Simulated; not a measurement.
# CsKICl: a relaxation, part 2 of 3

Aim: relax the cell and atoms of CsKICl.

DFT LDA, scalar-relativistic, plane waves, PAW. Earlier steps stand in the parts before.

## (3) Full relaxation

input.yaml reads:

```yaml
crystal:
  lattice:
    - [4.991113, 0.0, 0.0]
    - [0.0, 4.991113, 0.0]
    - [0.0, 0.0, 7.509419]
  atoms:
    - { symbol: K, position: [0.0, 0.0, 0.0] }
    - { symbol: Cs, position: [0.5, 0.5, 0.5] }
    - { symbol: I, position: [0.5, 0.5, 0.0] }
    - { symbol: Cl, position: [0.0, 0.0, 0.5] }
basis:
  ecutwfc: 420
kpoints:
  mp_grid: { grid: [6, 6, 4] }
hamiltonian:
  xc: lda
scf:
  occupations: { method: gaussian, width: 0.02 }
output:
  forces: true
  stress: true
  eigenvalues: true
  write_density: true
  write_potential: true
  elf: true
  volumetric_format: npy
relax:
  adjacent_minimum: "off"
  f_tol: 0.005
  max_steps: 80
  cell: { stress_tol: 0.05 }
```

Started as:

```sh
dft run input.yaml --threads 1 --pin off --max-ram 2560MiB --backend cpu --events-out ev --progress --plain --runs-dir out
```

The log of the run:

```text
Warning: RAYON_NUM_THREADS=1 ignored (pool sized by the plan → 1); use --threads N
Engine: dft, aarch64-unknown-linux-gnu
Pseudopotentials: kind: paw
Pseudopotential: K, paw, valence charge 9, recommended cutoff 420 eV (normal), K.paw
Pseudopotential: Cs, paw, valence charge 9, recommended cutoff 420 eV (normal), Cs.paw
Pseudopotential: I, paw, valence charge 17, recommended cutoff 420 eV (normal), I.paw
Pseudopotential: Cl, paw, valence charge 7, recommended cutoff 420 eV (normal), Cl.paw
Functional definition: SPW92
  exchange = slater_x
  correlation = pw_c
Crystal: 4 atoms, lattice volume = 187.069 Å³
Basis set: ecut = 420 eV, 3693 PW (Γ)
Bands: 26, of which v1, the nominal top of the filled ones, is band 21 counted from 1 (20 counted from 0)
Symmetry: 16 space group operations
Space group: P4/mmm (ITA 123), of the structure as read, at distance tolerance 5.7e-5 Å
k-points: 30 of 144
Non-local potential: K, projectors of the file, l = 0: 3, l = 1: 2, l = 2: 2
Non-local potential: Cs, projectors of the file, l = 0: 3, l = 1: 2, l = 2: 2, l = 3: 2
Non-local potential: I, projectors of the file, l = 0: 2, l = 1: 2, l = 2: 2, l = 3: 2
Non-local potential: Cl, projectors of the file, l = 0: 2, l = 1: 2, l = 2: 2
PAW form: soft (Blöchl's): semilocal exchange-correlation on the pseudo side does not see the compensation charge
PAW frozen core: K, regenerated for the run's functional, and the local potential with it (the file was generated under x = pbe(κ = 0.804, μ = 0.2195149727645171), c = pbe(β = 0.06672455060314922))
PAW frozen core: Cs, regenerated for the run's functional, and the local potential with it (the file was generated under x = pbe(κ = 0.804, μ = 0.2195149727645171), c = pbe(β = 0.06672455060314922))
PAW frozen core: I, regenerated for the run's functional, and the local potential with it (the file was generated under x = pbe(κ = 0.804, μ = 0.2195149727645171), c = pbe(β = 0.06672455060314922))
PAW frozen core: Cl, regenerated for the run's functional, and the local potential with it (the file was generated under x = pbe(κ = 0.804, μ = 0.2195149727645171), c = pbe(β = 0.06672455060314922))
PAW one-centre angular grid: K, 110 points (default); XC on 64 Gauss nodes
PAW one-centre angular grid: Cs, 194 points (default); XC on 64 Gauss nodes
PAW one-centre angular grid: I, 590 points (default); XC on 64 Gauss nodes
PAW one-centre angular grid: Cl, 110 points (default); XC on 64 Gauss nodes
Initial density: superposition of atomic densities (neutral atoms: chi_scale 0, normalization atom), corrected by the library's trained network
Initial wavefunctions: pseudopotential atomic-orbital guess
Functional: x = slater, c = lda
SCF iter   1: F=—  HF=-15407.693484 eV  |F-HF|=—  |Δ(HF+E_count)|=         —  Δρ=4.44e-3  dr2=3.97e-2  ethr=1.77e-3  ⟨swp⟩=10.9  Hψ=4779  notcnv=0
preconditioner: auto → Resta (q_TF=auto, 2.127 Å⁻¹)  ε∞=2.5  [insulator: Δε(μ)=3.709 eV  Ē_g=11.746 eV  σ=0.020 eV  W_gap=1.00  n_scr=36 (ndim 8)  ℏωp=14.4 eV  f_vac=0.169  D(μ)=0.00/eV (n_scr^D=0)  ε∞_Penn≈2.5]
SCF iter   2: F=—  HF=-15407.681950 eV  |F-HF|=—  |Δ(HF+E_count)|=   1.15e-2  Δρ=2.25e-3  dr2=6.39e-3  ethr=9.45e-5  ⟨swp⟩=2.7  Hψ=1364  notcnv=0  defer=28
SCF iter   3: F=—  HF=-15407.680436 eV  |F-HF|=—  |Δ(HF+E_count)|=   1.51e-3  Δρ=5.48e-4  dr2=6.70e-4  ethr=1.52e-5  ⟨swp⟩=2.4  Hψ=1369  notcnv=0  defer=28
SCF iter   4: F=—  HF=-15407.680330 eV  |F-HF|=—  |Δ(HF+E_count)|=   1.07e-4  Δρ=1.03e-4  dr2=4.54e-5  ethr=1.60e-6  ⟨swp⟩=2.8  Hψ=1363  notcnv=0  defer=28
SCF iter   5: F=—  HF=-15407.680405 eV  |F-HF|=—  |Δ(HF+E_count)|=   7.57e-5  Δρ=3.96e-5  dr2=3.63e-6  ethr=1.08e-7  ⟨swp⟩=2.1  Hψ=1042  notcnv=0  defer=28
SCF iter   6: F=—  HF=-15407.680408 eV  |F-HF|=—  |Δ(HF+E_count)|=   2.44e-6  Δρ=6.63e-6  dr2=1.49e-7  ethr=8.64e-9  ⟨swp⟩=2.7  Hψ=1303  notcnv=0  defer=28
SCF iter   7: F=-15407.680408 eV  HF=-15407.680408 eV  |F-HF|=1.60e-10  |Δ(HF+E_count)|=   8.95e-8  Δρ=1.79e-6  dr2=6.29e-9  ethr=2.38e-10  ⟨swp⟩=15.7  Hψ=6134  notcnv=0
SCF 1 converged in 7 iterations: F = -15407.680408 eV  dr2 = 6.29e-9
relax step   1: F+E_penalty+E_count = -15407.68040780 eV  Δ(F+E_penalty+E_count) = +0.000e0 eV  max|allowed force component| = 1.209e-28 eV/Å  Δτ_max = 0.0000 Å  P = -1.660 GPa  Ω = 187.069 Å³  (7 SCF iters, dr2 threshold 1.00e-7 eV, accepted)
Crystal: 4 atoms, lattice volume = 176.019 Å³
Basis set: ecut = 420 eV, 3437 PW (Γ)
Initial density: handed on by an earlier stage of this run
Initial wavefunctions: those handed on with the density
iter 1 solved again at ethr=2.55e-5 eV; its pass at ethr=3.10e-3 eV (dr2=1.07e-2 eV) is discarded
SCF iter   1: F=—  HF=-15407.783155 eV  |F-HF|=—  |Δ(HF+E_count)|=         —  Δρ=1.54e-3  dr2=1.11e-2  ethr=2.55e-5  ⟨swp⟩=2.8  Hψ=5386  notcnv=0
preconditioner: auto → Resta (q_TF=auto, 2.149 Å⁻¹)  ε∞=2.6  [insulator: Δε(μ)=3.754 eV  Ē_g=11.868 eV  σ=0.020 eV  W_gap=1.00  n_scr=36 (ndim 8)  ℏωp=14.8 eV  f_vac=0.121  D(μ)=0.00/eV (n_scr^D=0)  ε∞_Penn≈2.6]
SCF iter   2: F=—  HF=-15407.779164 eV  |F-HF|=—  |Δ(HF+E_count)|=   3.99e-3  Δρ=6.46e-4  dr2=1.69e-3  ethr=2.55e-5  ⟨swp⟩=3.0  Hψ=1188  notcnv=0
SCF iter   3: F=—  HF=-15407.778531 eV  |F-HF|=—  |Δ(HF+E_count)|=   6.33e-4  Δρ=2.59e-4  dr2=1.75e-4  ethr=4.02e-6  ⟨swp⟩=2.3  Hψ=1309  notcnv=0
SCF iter   4: F=—  HF=-15407.778563 eV  |F-HF|=—  |Δ(HF+E_count)|=   3.19e-5  Δρ=6.51e-5  dr2=1.28e-5  ethr=4.17e-7  ⟨swp⟩=2.7  Hψ=1177  notcnv=0
SCF iter   5: F=—  HF=-15407.778564 eV  |F-HF|=—  |Δ(HF+E_count)|=   5.48e-7  Δρ=1.66e-5  dr2=6.00e-7  ethr=3.05e-8  ⟨swp⟩=2.0  Hψ=1174  notcnv=0
SCF iter   6: F=-15407.778564 eV  HF=-15407.778564 eV  |F-HF|=5.30e-9  |Δ(HF+E_count)|=   4.84e-7  Δρ=4.36e-6  dr2=5.11e-8  ethr=9.52e-10  ⟨swp⟩=11.7  Hψ=6278  notcnv=0
SCF 2 converged in 6 iterations: F = -15407.778564 eV  dr2 = 5.11e-8
relax step   2: F+E_penalty+E_count = -15407.77856436 eV  Δ(F+E_penalty+E_count) = -9.816e-2 eV  max|allowed force component| = 2.268e-29 eV/Å  Δτ_max = 0.0000 Å  P = -1.120 GPa  Ω = 176.019 Å³  energy of the carried Pulay correction = +5.457e-4 eV  (6 SCF iters, dr2 threshold 4.00e-7 eV, accepted)
Crystal: 4 atoms, lattice volume = 156.724 Å³
Basis set: ecut = 420 eV, 3071 PW (Γ)
iter 1 solved again at ethr=7.22e-5 eV; its pass at ethr=3.10e-3 eV (dr2=3.03e-2 eV) is discarded
SCF iter   1: F=—  HF=-15407.837644 eV  |F-HF|=—  |Δ(HF+E_count)|=         —  Δρ=2.85e-3  dr2=3.14e-2  ethr=7.22e-5  ⟨swp⟩=2.2  Hψ=5426  notcnv=0
preconditioner: auto → Resta (q_TF=auto, 2.191 Å⁻¹)  ε∞=2.7  [insulator: Δε(μ)=3.885 eV  Ē_g=12.029 eV  σ=0.020 eV  W_gap=1.00  n_scr=28 (ndim 8)  ℏωp=15.7 eV  f_vac=0.074  D(μ)=0.00/eV (n_scr^D=0)  ε∞_Penn≈2.7]
SCF iter   2: F=—  HF=-15407.826323 eV  |F-HF|=—  |Δ(HF+E_count)|=   1.13e-2  Δρ=1.25e-3  dr2=5.27e-3  ethr=7.22e-5  ⟨swp⟩=3.1  Hψ=1226  notcnv=0
SCF iter   3: F=—  HF=-15407.824361 eV  |F-HF|=—  |Δ(HF+E_count)|=   1.96e-3  Δρ=4.69e-4  dr2=4.59e-4  ethr=1.25e-5  ⟨swp⟩=2.9  Hψ=1388  notcnv=0
SCF iter   4: F=—  HF=-15407.824276 eV  |F-HF|=—  |Δ(HF+E_count)|=   8.47e-5  Δρ=1.17e-4  dr2=3.54e-5  ethr=1.09e-6  ⟨swp⟩=2.9  Hψ=1278  notcnv=0
SCF iter   5: F=—  HF=-15407.824344 eV  |F-HF|=—  |Δ(HF+E_count)|=   6.82e-5  Δρ=3.14e-5  dr2=1.87e-6  ethr=8.42e-8  ⟨swp⟩=2.0  Hψ=1175  notcnv=0
SCF iter   6: F=-15407.824345 eV  HF=-15407.824345 eV  |F-HF|=3.43e-8  |Δ(HF+E_count)|=   1.14e-6  Δρ=9.10e-6  dr2=1.79e-7  ethr=9.52e-10  ⟨swp⟩=12.7  Hψ=6478  notcnv=0
SCF 3 converged in 6 iterations: F = -15407.824345 eV  dr2 = 1.79e-7
relax step   3: F+E_penalty+E_count = -15407.82434525 eV  Δ(F+E_penalty+E_count) = -4.578e-2 eV  max|allowed force component| = 2.441e-30 eV/Å  Δτ_max = 0.0000 Å  P = +0.586 GPa  Ω = 156.724 Å³  energy of the carried Pulay correction = +1.583e-3 eV  (6 SCF iters, dr2 threshold 4.00e-7 eV, accepted)
Crystal: 4 atoms, lattice volume = 162.734 Å³
Basis set: ecut = 420 eV, 3167 PW (Γ)
iter 1 solved again at ethr=7.32e-6 eV; its pass at ethr=3.10e-3 eV (dr2=3.08e-3 eV) is discarded
SCF iter   1: F=—  HF=-15407.834493 eV  |F-HF|=—  |Δ(HF+E_count)|=         —  Δρ=9.05e-4  dr2=3.33e-3  ethr=7.32e-6  ⟨swp⟩=2.8  Hψ=5277  notcnv=0
preconditioner: auto → Resta (q_TF=auto, 2.177 Å⁻¹)  ε∞=2.7  [insulator: Δε(μ)=3.938 eV  Ē_g=11.988 eV  σ=0.020 eV  W_gap=1.00  n_scr=28 (ndim 8)  ℏωp=15.4 eV  f_vac=0.102  D(μ)=0.00/eV (n_scr^D=0)  ε∞_Penn≈2.7]
SCF iter   2: F=—  HF=-15407.833303 eV  |F-HF|=—  |Δ(HF+E_count)|=   1.19e-3  Δρ=4.08e-4  dr2=5.69e-4  ethr=7.32e-6  ⟨swp⟩=2.4  Hψ=1175  notcnv=0
SCF iter   3: F=—  HF=-15407.833075 eV  |F-HF|=—  |Δ(HF+E_count)|=   2.28e-4  Δρ=1.44e-4  dr2=5.43e-5  ethr=1.35e-6  ⟨swp⟩=2.1  Hψ=1151  notcnv=0
SCF iter   4: F=—  HF=-15407.833131 eV  |F-HF|=—  |Δ(HF+E_count)|=   5.61e-5  Δρ=3.89e-5  dr2=3.74e-6  ethr=1.29e-7  ⟨swp⟩=2.9  Hψ=1426  notcnv=0
SCF iter   5: F=-15407.833131 eV  HF=-15407.833131 eV  |F-HF|=1.20e-7  |Δ(HF+E_count)|=   1.72e-7  Δρ=8.65e-6  dr2=1.56e-7  ethr=9.52e-10  ⟨swp⟩=12.9  Hψ=6579  notcnv=0
SCF 4 converged in 5 iterations: F = -15407.833131 eV  dr2 = 1.56e-7
  Residual-converged pass: ⟨swp⟩=1.1  Hψ=902  notcnv=0  max |occ|·‖R‖ = 7.0e-9 eV (tolerance 1.0e-8 eV)  dr2=1.56e-7  dr2_onsite=5.26e-9  max |Δocc| = 0.0e0
relax step   4: F+E_penalty+E_count = -15407.83313128 eV  Δ(F+E_penalty+E_count) = -8.786e-3 eV  max|allowed force component| = 2.588e-30 eV/Å  Δτ_max = 0.0000 Å  P = -0.095 GPa  Ω = 162.734 Å³  energy of the carried Pulay correction = +1.247e-3 eV  (5 SCF iters, dr2 threshold 4.00e-7 eV, accepted)
Crystal: 4 atoms, lattice volume = 161.786 Å³
iter 1 solved again at ethr=2.53e-7 eV; its pass at ethr=3.10e-3 eV (dr2=1.06e-4 eV) is discarded
SCF iter   1: F=—  HF=-15407.833465 eV  |F-HF|=—  |Δ(HF+E_count)|=         —  Δρ=1.53e-4  dr2=9.19e-5  ethr=2.53e-7  ⟨swp⟩=3.2  Hψ=5127  notcnv=0
preconditioner: auto → Resta (q_TF=auto, 2.179 Å⁻¹)  ε∞=2.7  [insulator: Δε(μ)=3.906 eV  Ē_g=11.993 eV  σ=0.020 eV  W_gap=1.00  n_scr=28 (ndim 8)  ℏωp=15.4 eV  f_vac=0.097  D(μ)=0.00/eV (n_scr^D=0)  ε∞_Penn≈2.7]
SCF iter   2: F=—  HF=-15407.833435 eV  |F-HF|=—  |Δ(HF+E_count)|=   2.94e-5  Δρ=6.82e-5  dr2=1.52e-5  ethr=2.19e-7  ⟨swp⟩=2.1  Hψ=964  notcnv=0
SCF iter   3: F=—  HF=-15407.833494 eV  |F-HF|=—  |Δ(HF+E_count)|=   5.89e-5  Δρ=2.43e-5  dr2=1.32e-6  ethr=3.61e-8  ⟨swp⟩=2.2  Hψ=1155  notcnv=0
SCF iter   4: F=—  HF=-15407.833494 eV  |F-HF|=—  |Δ(HF+E_count)|=   3.32e-7  Δρ=5.73e-6  dr2=8.16e-8  ethr=3.15e-9  ⟨swp⟩=2.7  Hψ=1219  notcnv=0
SCF iter   5: F=-15407.833494 eV  HF=-15407.833494 eV  |F-HF|=2.28e-9  |Δ(HF+E_count)|=   1.45e-9  Δρ=1.52e-6  dr2=4.50e-9  ethr=8.54e-11  ⟨swp⟩=9.8  Hψ=5284  notcnv=0
SCF 5 converged in 5 iterations: F = -15407.833494 eV  dr2 = 4.50e-9
relax step   5: F+E_penalty+E_count = -15407.83349400 eV  Δ(F+E_penalty+E_count) = -3.627e-4 eV  max|allowed force component| = 4.053e-29 eV/Å  Δτ_max = 0.0000 Å  P = -0.004 GPa  Ω = 161.786 Å³  energy of the carried Pulay correction = +1.299e-3 eV  (5 SCF iters, dr2 threshold 3.59e-8 eV, accepted)
Initial wavefunctions: pseudopotential atomic-orbital guess (no wavefunctions were taken with the density)
iter 1 solved again at ethr=4.16e-7 eV; its pass at ethr=3.10e-3 eV (dr2=1.75e-4 eV) is discarded
SCF iter   1: F=—  HF=-15407.832307 eV  |F-HF|=—  |Δ(HF+E_count)|=         —  Δρ=7.94e-5  dr2=1.40e-6  ethr=4.16e-7  ⟨swp⟩=3.2  Hψ=6683  notcnv=0
preconditioner: auto → Resta (q_TF=auto, 2.179 Å⁻¹)  ε∞=2.7  [insulator: Δε(μ)=3.909 eV  Ē_g=11.994 eV  σ=0.020 eV  W_gap=1.00  n_scr=28 (ndim 8)  ℏωp=15.4 eV  f_vac=0.095  D(μ)=0.00/eV (n_scr^D=0)  ε∞_Penn≈2.7]
SCF iter   2: F=—  HF=-15407.832309 eV  |F-HF|=—  |Δ(HF+E_count)|=   2.66e-6  Δρ=3.89e-5  dr2=3.41e-7  ethr=3.33e-9  ⟨swp⟩=2.0  Hψ=1396  notcnv=0
SCF iter   3: F=—  HF=-15407.832309 eV  |F-HF|=—  |Δ(HF+E_count)|=   8.82e-8  Δρ=5.77e-6  dr2=9.24e-9  ethr=8.12e-10  ⟨swp⟩=2.0  Hψ=1370  notcnv=0
SCF iter   4: F=—  HF=-15407.832309 eV  |F-HF|=—  |Δ(HF+E_count)|=   3.23e-9  Δρ=8.12e-7  dr2=6.82e-10  ethr=2.20e-11  ⟨swp⟩=3.0  Hψ=1441  notcnv=0
SCF iter   5: F=—  HF=-15407.832309 eV  |F-HF|=—  |Δ(HF+E_count)|=  9.64e-11  Δρ=1.73e-7  dr2=6.24e-11  ethr=1.62e-12  ⟨swp⟩=2.0  Hψ=1116  notcnv=0
SCF iter   6: F=-15407.832309 eV  HF=-15407.832309 eV  |F-HF|=1.82e-12  |Δ(HF+E_count)|=  9.09e-12  Δρ=4.35e-8  dr2=3.36e-12  ethr=1.00e-12  ⟨swp⟩=7.4  Hψ=3856  notcnv=0
SCF 6 converged in 6 iterations: F = -15407.832309 eV  dr2 = 3.36e-12
relax step   6: F+E_penalty+E_count = -15407.83230949 eV  Δ(F+E_penalty+E_count) = +1.185e-3 eV  max|allowed force component| = 2.584e-29 eV/Å  Δτ_max = 0.0000 Å  P = -0.006 GPa  Ω = 161.786 Å³  stress off target by 1.20e-2 GPa  SCF on the basis re-selected at this cell (its energy is not comparable with the rows above)  (6 SCF iters)
basis re-selected at this cell: Δ(F+E_penalty+E_count) = +1.185e-3 eV, ΔP = -0.002 GPa vs the last step (what re-selecting the basis moved, of the pressure what is left beyond the Pulay correction that the steps carried, after the strain that the cell walked since its last selection, with what the two solves' SCF thresholds leave and, on support functions, any second-order correction that the steps lacked; it is no measure of the basis error at this ecutwfc). The dense FFT grid was sized anew with the basis: this SCF ran on 32×32×48 points, the steps before it on 36×36×54, so part of this shift can come from that change (see relax.cell in the input reference). This SCF's stress stands 1.20e-2 GPa from its target on what of the cell is left free (relax.cell.stress_tol is 5.00e-2 GPa) and its largest allowed force component is 2.58e-29 eV/Å (relax.f_tol is 5.00e-3 eV/Å): within both
SCF converged after 6 iterations
Free energy (F): -15407.832309 eV
Harris-Foulkes:  -15407.832309 eV  (|F-HF|=1.82e-12)
Internal energy: -15407.832309 eV  (E = F + TS)
E sigma→0 (E₀):  -15407.832309 eV
Fermi energy:    4.209118 eV
--- Per-component energies (eV) ---
  E_band       = -590.409291
  E_kinetic    = 749.058582
  E_local      = -3508.573105  (includes V_loc(G=0)·N_el)
  E_nonlocal   = -6.812026
  E_hartree    = 1595.443277
  E_xc         = -540.305700
  E_vxc        = -541.983669  (∫ρ·V_xc dr)
  E_paw        = -10931.603390  (= ΣΔE_a)
  E_vpaw       = -472.985752  (= ΣTr[D̂ρ^β])
  E_aug_tail   = 0.000148  (compensation charges beyond the density's cutoff)
  E_ewald      = -2766.539859
  E_core_change = 1.499763  (= ΣΔE_core)
  E_smearing   = -0.000000  (= −TS)
  E_closure    = -0.000000  (closes the sum)
  Σ components = -15407.832309   (vs F -15407.832309, Δ=0.00e0)
--- Forces (eV/Å), atoms counted from 1 ---
  atom   1  K      0.00000000     0.00000000     0.00000000
  atom   2  Cs    -0.00000000     0.00000000     0.00000000
  atom   3  I     -0.00000000     0.00000000     0.00000000
  atom   4  Cl     0.00000000     0.00000000     0.00000000
  max |Σ_I F_I| component: 4.81e-29 eV/Å
--- Stress (GPa, compression-positive) ---
       -0.011950      -0.000000      -0.000000
       -0.000000      -0.011950      -0.000000
       -0.000000      -0.000000       0.004478
  P = ⅓ Tr σ = -0.0065 GPa (-0.065 kbar)
--- Band table (eV; the first three rows and the last of 30) ---
  k-point 0: bands = ["-40.5549", "-40.5505", "-40.5361", "-40.5361", "-40.5353", "-25.9042", "-16.9708", "-10.0634", "-9.6227", "-9.6227", "-9.5929", "-8.4748", "-4.0846", "-3.7454", "-3.7454", "1.4252", "1.8414", "1.8414", "2.0345", "2.0345", "2.1226", "6.1637", "6.8735", "8.3259", "8.6262", "8.6262"]
  k-point 1: bands = ["-40.5549", "-40.5505", "-40.5361", "-40.5361", "-40.5353", "-25.9042", "-16.9704", "-10.0880", "-9.6227", "-9.6227", "-9.5631", "-8.5043", "-3.9423", "-3.7442", "-3.7442", "1.3708", "1.6952", "1.8432", "1.8432", "2.0099", "2.0099", "6.5908", "7.0144", "8.0069", "8.3842", "9.0014"]
  k-point 2: bands = ["-40.5548", "-40.5505", "-40.5360", "-40.5360", "-40.5353", "-25.9042", "-16.9700", "-10.1101", "-9.6227", "-9.6227", "-9.5358", "-8.5329", "-3.7902", "-3.7429", "-3.7429", "1.2654", "1.3621", "1.8460", "1.8460", "1.9846", "1.9846", "7.2011", "7.3268", "7.5457", "7.7361", "9.7181"]
  k-point 29: bands = ["-40.5549", "-40.5504", "-40.5361", "-40.5361", "-40.5352", "-25.9008", "-16.9311", "-10.1192", "-9.6679", "-9.6679", "-9.5298", "-8.4215", "-4.0748", "-4.0748", "-3.7131", "1.3115", "1.3115", "1.3939", "1.5283", "1.9107", "1.9107", "8.1780", "8.1780", "8.4532", "8.4532", "8.5574"]
--- Relaxed structure (5 steps of the walk, 5 accepted, 1 SCFs on fresh bases) ---
  F+E_penalty+E_count = -15407.83230949 eV   max|allowed force component| = 2.584e-29 eV/Å   (the final SCF, on the basis selected at the relaxed cell)
  cell:  # Å, volume = 161.7860 Å³
    - [4.762236756813348, -3.025357343407204e-33, -2.7338516540013284e-33]
    - [-1.680754079670669e-33, 4.762236756813348, 1.3340985507385935e-33]
    - [-3.101721566467728e-33, 2.0072286491587862e-33, 7.13376881306237]
  atoms:
    - { symbol: K, position: [-1.991347387861706e-34, 1.4696290685326246e-34, 3.0054910420883313e-35] }
    - { symbol: Cs, position: [0.49999999999999994, 0.49999999999999994, 0.4999999999999999] }
    - { symbol: I, position: [0.49999999999999994, 0.49999999999999994, -2.9253446142993107e-35] }
    - { symbol: Cl, position: [2.477078636410053e-34, 1.2985491718367752e-34, 0.4999999999999999] }
```

Run time: 45 s. Hardware: 1 thread of Arm Neoverse V2, shared host; peak memory 0.48 GiB.

The steps of the relaxation:

```csv
step,E - E(step 1) (eV/cell),largest force component (eV/Å),pressure (GPa),volume (Å³)
1,0.0000,0.0000,-1.66,187.07
2,-0.0982,0.0000,-1.12,176.02
3,-0.1439,0.0000,0.59,156.72
4,-0.1527,0.0000,-0.09,162.73
5,-0.1531,0.0000,0.00,161.79
6,-0.1519,0.0000,-0.01,161.79
```

Step 1 is the start. Step 6 repeats the geometry before it on a plane-wave basis chosen anew for that cell, so its energy need not be comparable with the rows above.

|  | before | after | change |
| --- | --- | --- | --- |
| a (Å) | 4.991 | 4.762 | -4.6 % |
| b (Å) | 4.991 | 4.762 | -4.6 % |
| c (Å) | 7.509 | 7.134 | -5.0 % |
| volume (Å³/atom) | 46.77 | 40.45 | -13.5 % |
| shortest distance (Å) | 3.529 | 3.367 | -4.6 % |
| space group (0.01 Å) | P4/mmm | P4/mmm | same |

The run keeps the 16 symmetry operations of the start, so it could not have lowered the symmetry.

Density in a lattice plane of the grid's cell (edges 4.76 and 7.13 Å, at 0.000 of the third edge), which holds K and Cl.

Ten even steps from ' ' (-0.25 e/Å³) to '@' (4.18 e/Å³):
```
@@%%==..                  ..==%%
==--::..                  ..::--
....                          ..
                                
                                
                                
......                      ....
----::..                  ..::--
--==--::..              ..::--==
  ::==::..              ..::==::
--==--::..              ..::--==
----::..                  ..::--
......                      ....
                                
                                
                                
....                          ..
==--::..                  ..::--
@@%%==..                  ..==%%
@@@@**::                  ::**@@
```
Columns run along the first of these edges and rows up along the second, over one cell in 16 and 20 even steps from the bottom left corner. Atoms in the plane (fractional): K at (1.00, 0.00), Cl at (0.00, 0.50).

ELF in the same plane.

Values, 12 rows by 8 columns:
```
0.88 0.84 0.15 0.01 0.03 0.01 0.15 0.84
0.40 0.18 0.01 0.01 0.02 0.01 0.01 0.18
0.05 0.05 0.02 0.01 0.00 0.01 0.02 0.05
0.78 0.71 0.40 0.03 0.00 0.03 0.40 0.71
0.84 0.87 0.70 0.09 0.01 0.09 0.70 0.87
0.17 0.85 0.77 0.12 0.01 0.12 0.77 0.85
0.84 0.87 0.70 0.09 0.01 0.09 0.70 0.87
0.78 0.71 0.40 0.03 0.00 0.03 0.40 0.71
0.05 0.05 0.02 0.01 0.00 0.01 0.02 0.05
0.40 0.18 0.01 0.01 0.02 0.01 0.01 0.18
0.88 0.84 0.15 0.01 0.03 0.01 0.15 0.84
0.51 0.88 0.35 0.01 0.03 0.01 0.35 0.88
```
Columns run along the first of these edges and rows up along the second, over one cell in 8 and 12 even steps from the bottom left corner. Atoms in the plane (fractional): K at (1.00, 0.00), Cl at (0.00, 0.50).

Both are smooth fields of the valence electrons: close to the nuclei they are not physical.

The highest ELF values outside the cores: 0.87 in the shell around Cl, 0.8 Å from Cl; 0.79 beside I, off the lines to its neighbours, 1.4 Å from I.

[end of part 2 of 3]
